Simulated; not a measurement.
# TaN: stress in a strained cell

Aim: deform TaN (equal xx and yy strain of -2 %) and compute stress, forces and field gradients with LAPW, PAW and all-electron datasets made for the crystal.

Program: an electronic-structure code. Level of theory: DFT PBEsol, scalar-relativistic. These are calculated values, not measurements.

## 1. The structure to begin with

Symmetry: P-6m2, No. 187, hexagonal system. Conventional cell: a = 2.938 Å, b = 2.938 Å, c = 2.883 Å, α = 90.00°, β = 90.00°, γ = 120.00°. Ta (site symmetry -6m2) is surrounded by 6 N at 2.23 Å. N (site symmetry -6m2) is surrounded by 6 Ta at 2.23 Å.

Coordinates:

```cif
data_structure
_symmetry_space_group_name_H-M 'P 1'
_symmetry_Int_Tables_number 1
_cell_length_a 2.9380
_cell_length_b 2.9380
_cell_length_c 2.8830
_cell_angle_alpha 90.000
_cell_angle_beta 90.000
_cell_angle_gamma 120.000
_cell_volume 21.55
loop_
_atom_site_label
_atom_site_type_symbol
_atom_site_fract_x
_atom_site_fract_y
_atom_site_fract_z
_atom_site_occupancy
Ta1 Ta 0.33333 0.66667 0.50000 1
N1 N 0.00000 0.00000 0.00000 1
```

Atoms are numbered in the order of the input: Ta1, N2.

## 2. The deformed structure

Space group P-6m2 before, P-6m2 after.

## 3. All-electron LAPW

Contents of input.yaml:

```yaml
crystal:
  lattice:
    - [2.8792388812, 0.0, 0.0]
    - [-1.4396194406, 2.4934940148, 0.0]
    - [0.0, 0.0, 2.883]
  atoms:
    - { symbol: Ta, position: [0.3333333333, 0.6666666667, 0.5] }
    - { symbol: "N", position: [0.0, 0.0, 0.0] }
kpoints:
  mp_grid: { grid: [12, 12, 10] }
  band_path:
    path:
      - [0.0, 0.0, 0.0]
      - [0.5, 0.0, 0.0]
      - [0.3333333333, 0.3333333333, 0.0]
      - [0.0, 0.0, 0.0]
      - [0.0, 0.0, 0.5]
      - [0.5, 0.0, 0.5]
      - [0.3333333333, 0.3333333333, 0.5]
      - [0.0, 0.0, 0.5]
      - [0.5, 0.0, 0.5]
    npoints: 5
scf:
  occupations: { method: fermi_dirac, width: 0.02 }
hamiltonian:
  xc: pbesol
  pseudopotentials: { kind: all_electron, lapw: { basis_error: 0.0005 } }
output:
  forces: true
  stress: true
  eigenvalues: true
```

Launch:

```
dft run input.yaml --threads 1 --pin off --max-ram 3072MiB --backend cpu --events-out ev --progress --plain --runs-dir out
```

Standard output (excerpt; [...] marks lines left out):

```text
LAPW: plane waves up to 10.092 Å⁻¹, error target 5.0e-4 eV per atom; small_component_spin mean_spin; N in spheres of 0.933 Å, 7 of its electrons in bands, Dirac shells []; Ta in spheres of 1.267 Å, 43 of its electrons in bands, Dirac shells []
[...]
Pseudopotentials: kind: all_electron
Pseudopotential: Ta, LAPW, valence charge 43, Koelling and Harmon's equation, gaussian nucleus
Pseudopotential: N, LAPW, valence charge 7, Koelling and Harmon's equation, gaussian nucleus
Functional definition: PBEsol
[...]
Crystal: 2 atoms, lattice volume = 20.698 Å³
Basis set: ecut = 388.02306886946104 eV, 393 PW (Γ), exchange–correlation at level 2
Bands: 30, of which v1, the nominal top of the filled ones, is band 25 counted from 1 (24 counted from 0)
Symmetry: 12 space group operations
Space group: P-6m2 (ITA 187), of the structure as read, at distance tolerance 2.7e-5 Å
k-points: 114 of 1440 (time reversal used)
[...]
SCF iter   1: F=—  HF=-425931.903244 eV  |F-HF|=—  |Δ(HF+E_count)|=         —  Δρ=1.16e-1  dr2=3.03e0  ethr=6.06e-3  ⟨swp⟩=2.0  Hψ=21812  notcnv=0
[...]
the basis was enlarged: its passes take 2.1 MiB over the memory plan, 1 of 1 planned eigensolver slots
[...]
SCF iter   8: F=-425930.621408 eV  HF=-425930.621408 eV  |F-HF|=5.82e-10  |Δ(HF+E_count)|=   4.27e-8  Δρ=4.44e-6  dr2=1.84e-9  ethr=3.44e-10  ⟨swp⟩=2.7  Hψ=10464  notcnv=0
[...]
NSCF: frozen V_eff on 41 k-points
SCF converged after 8 iterations
Free energy (F): -425930.621408 eV
[...]
E sigma→0 (E₀):  -425930.621364 eV
Entropy (-TS):   -0.000088 eV (-0.044 meV/atom)
Fermi energy:    26.500537 eV
[...]
--- Forces (eV/Å), atoms counted from 1 ---
  atom   1  Ta     0.00000000     0.00000000     0.00000000
  atom   2  N     -0.00000000    -0.00000000     0.00000000
[...]
--- Stress (GPa, compression-positive) ---
       13.805181       0.000000       0.000000
        0.000000      13.805181       0.000000
        0.000000       0.000000       1.373854
  P = ⅓ Tr σ = 9.6614 GPa (96.614 kbar)
--- Band table (eV; the first three rows and the last of 114) ---
[...]
```

It took 62 s on 1 thread of Arm Neoverse V1, shared host; peak memory 0.47 GiB.

Result: pressure 9.66 GPa; no gap.

## 4. PAW on the default files

Contents of input.yaml:

```yaml
crystal:
  lattice:
    - [2.8792388812, 0.0, 0.0]
    - [-1.4396194406, 2.4934940148, 0.0]
    - [0.0, 0.0, 2.883]
  atoms:
    - { symbol: Ta, position: [0.3333333333, 0.6666666667, 0.5] }
    - { symbol: "N", position: [0.0, 0.0, 0.0] }
kpoints:
  mp_grid: { grid: [12, 12, 10] }
scf:
  occupations: { method: fermi_dirac, width: 0.02 }
hamiltonian:
  xc: pbesol
  pseudopotentials: { kind: paw }
output:
  forces: true
  stress: true
  eigenvalues: true
  efg: { contact_densities: true }
```

Launch:

```
dft run input.yaml --threads 1 --pin off --max-ram 3072MiB --backend cpu --events-out ev --progress --plain --runs-dir out
```

Standard output (excerpt; [...] marks lines left out):

```text
Ta: output.efg is read without spin–orbit coupling, which moves field gradients at and beside such atoms by some per cent and up to a factor of two; PAW files take it under magnetization.noncollinear and magnetization.spin_orbit
[...]
Pseudopotentials: kind: paw
Pseudopotential: Ta, paw, valence charge 13, recommended cutoff 420 eV (normal)
Pseudopotential: N, paw, valence charge 5, recommended cutoff 420 eV (normal)
Functional definition: PBEsol
[...]
Crystal: 2 atoms, lattice volume = 20.698 Å³
Basis set: ecut = 420 eV, 405 PW (Γ), exchange–correlation on 40×40×40 points (8 copies of the dense FFT grid, shifted against one another)
Bands: 13, of which v1, the nominal top of the filled ones, is band 9 counted from 1 (8 counted from 0)
Symmetry: 12 space group operations
Space group: P-6m2 (ITA 187), of the structure as read, at distance tolerance 2.7e-5 Å
[...]
--- Forces (eV/Å), atoms counted from 1 ---
  atom   1  Ta    -0.00000000    -0.00000000     0.00000000
  atom   2  N      0.00000000    -0.00000000     0.00000000
[...]
--- Stress (GPa, compression-positive) ---
       13.862951       0.000000       0.000000
       -0.000000      13.862951       0.000000
        0.000000       0.000000       1.425168
  P = ⅓ Tr σ = 9.7170 GPa (97.170 kbar)
--- PAW observables at the nuclei: V_zz in 10²¹ V/m², potentials from the cell's mean, atoms counted from 1 ---
  atom   1  Ta V_zz =    +6.037436   η = 0.0000   by run symmetry: allowed
            electrostatic potential = -14502.538080 V   contact ρ = 8144150.468558 e/Å³
  atom   2  N  V_zz =    +0.361239   η = 0.0000   by run symmetry: allowed
            electrostatic potential = -530.153605 V   contact ρ = 1403.853231 e/Å³
--- Band table (eV; the first three rows and the last of 114) ---
  k-point 0: bands = ["-47.2958", "-13.6916", "-13.3218", "-13.3218", "2.9911", "16.4054", "16.4054", "16.5200", "17.9006", "23.6683", "24.6436", "24.6436", "25.1732"]
[...]
```

It took 4.8 s on 1 thread of Arm Neoverse V1, shared host; peak memory 0.36 GiB.

In short: pressure 9.72 GPa; no gap; Vzz Ta1 6.04 (η = 0.00), N2 0.36 (η = 0.00) (10²¹ V/m²).

## 5. Datasets made for this crystal

Changes to input.yaml since step 4:

```diff
@@ -14,3 +14,3 @@
   xc: pbesol
-  pseudopotentials: { kind: paw }
+  pseudopotentials: { kind: all_electron, datasets: crystal }
 output:
```

Launch:

```
dft run input.yaml --threads 1 --pin off --max-ram 3072MiB --backend cpu --events-out ev --progress --plain --runs-dir out
```

Standard output (excerpt; [...] marks lines left out):

```text
[...]
band count auto-derived: 22 (N_el = 32.0; filled up to band 16; 20 by the electrons, moments and atoms)
Ta: output.efg is read without spin–orbit coupling, which moves field gradients at and beside such atoms by some per cent and up to a factor of two; PAW files take it under magnetization.noncollinear and magnetization.spin_orbit
[...]
Pseudopotentials: kind: all_electron
Pseudopotential: Ta, paw, valence charge 27, recommended cutoff 480 eV (normal), Koelling and Harmon's equation, gaussian nucleus
Pseudopotential: N, paw, valence charge 5, recommended cutoff 480 eV (normal), Koelling and Harmon's equation, gaussian nucleus
Functional definition: PBEsol
[...]
Crystal: 2 atoms, lattice volume = 20.698 Å³
Basis set: ecut = 480 eV, 527 PW (Γ), exchange–correlation on 48×48×48 points (8 copies of the dense FFT grid, shifted against one another)
[...]
  atom   1  Ta     0.00000000    -0.00000000     0.00000000
  atom   2  N      0.00000000    -0.00000000     0.00000000
[...]
--- Stress (GPa, compression-positive) ---
       13.806220      -0.000000       0.000000
        0.000000      13.806220       0.000000
        0.000000       0.000000       1.374827
  P = ⅓ Tr σ = 9.6624 GPa (96.624 kbar)
--- PAW observables at the nuclei: V_zz in 10²¹ V/m², potentials from the cell's mean, atoms counted from 1 ---
  atom   1  Ta V_zz =    +6.724739   η = 0.0000   by run symmetry: allowed
            electrostatic potential = -14499.474348 V   contact ρ = 8140170.401823 e/Å³
  atom   2  N  V_zz =    +0.341592   η = 0.0000   by run symmetry: allowed
            electrostatic potential = -529.377355 V   contact ρ = 1404.110898 e/Å³
--- Band table (eV; the first three rows and the last of 114) ---
  k-point 0: bands = ["-41.9020", "-8.2890", "-7.9269", "-7.9269", "6.3691", "6.4044", "6.4044", "6.4144", "6.4144", "6.4222", "6.5043", "8.4521", "21.8341", "21.8341", "21.9470", "23.3358", "29.0956", "30.0634", "30.0634", "30.5945"]
[...]
```

Wall time 32 s (1 thread of Arm Neoverse V1, shared host); peak memory 0.71 GiB.

Result: pressure 9.66 GPa; no gap; Vzz Ta1 6.72 (η = 0.00), N2 0.34 (η = 0.00) (10²¹ V/m²).

## 6. Side by side

Stress (GPa, compression positive):

| method | xx | yy | zz | yz | xz | xy |
| --- | --- | --- | --- | --- | --- | --- |
| LAPW | 13.81 | 13.81 | 1.37 | 0.00 | 0.00 | 0.00 |
| PAW | 13.86 | 13.86 | 1.43 | 0.00 | 0.00 | 0.00 |
| crystal datasets | 13.81 | 13.81 | 1.37 | 0.00 | 0.00 | 0.00 |

| method | pressure (GPa) | Vzz Ta1 (10²¹ V/m²) | Vzz N2 (10²¹ V/m²) | SCF cycles, all passes |
| --- | --- | --- | --- | --- |
| LAPW | 9.66 | – | – | 8 |
| PAW | 9.72 | 6.04 | 0.36 | 6 |
| crystal datasets | 9.66 | 6.72 | 0.34 | 9 |

## 7. Outcome

```
                                 quantity                                           value
                                 pressure  LAPW 9.66, PAW 9.72, crystal datasets 9.66 GPa
largest shear or deviatoric stress (LAPW)                                        8.29 GPa
```

In words: The largest part of the stress beyond the pressure is 8.29 GPa in size, in the zz component; the atoms are carried along and not relaxed. No run of the undeformed cell stands beside it, so the pressure holds what the given cell had before the change. PAW: stress within 0.06 GPa of LAPW. Crystal datasets: stress within 0.01 GPa of LAPW. Spin-orbit coupling is left out, though the cell holds Ta; in elements this heavy it can shift bands and gaps by tenths of an eV.
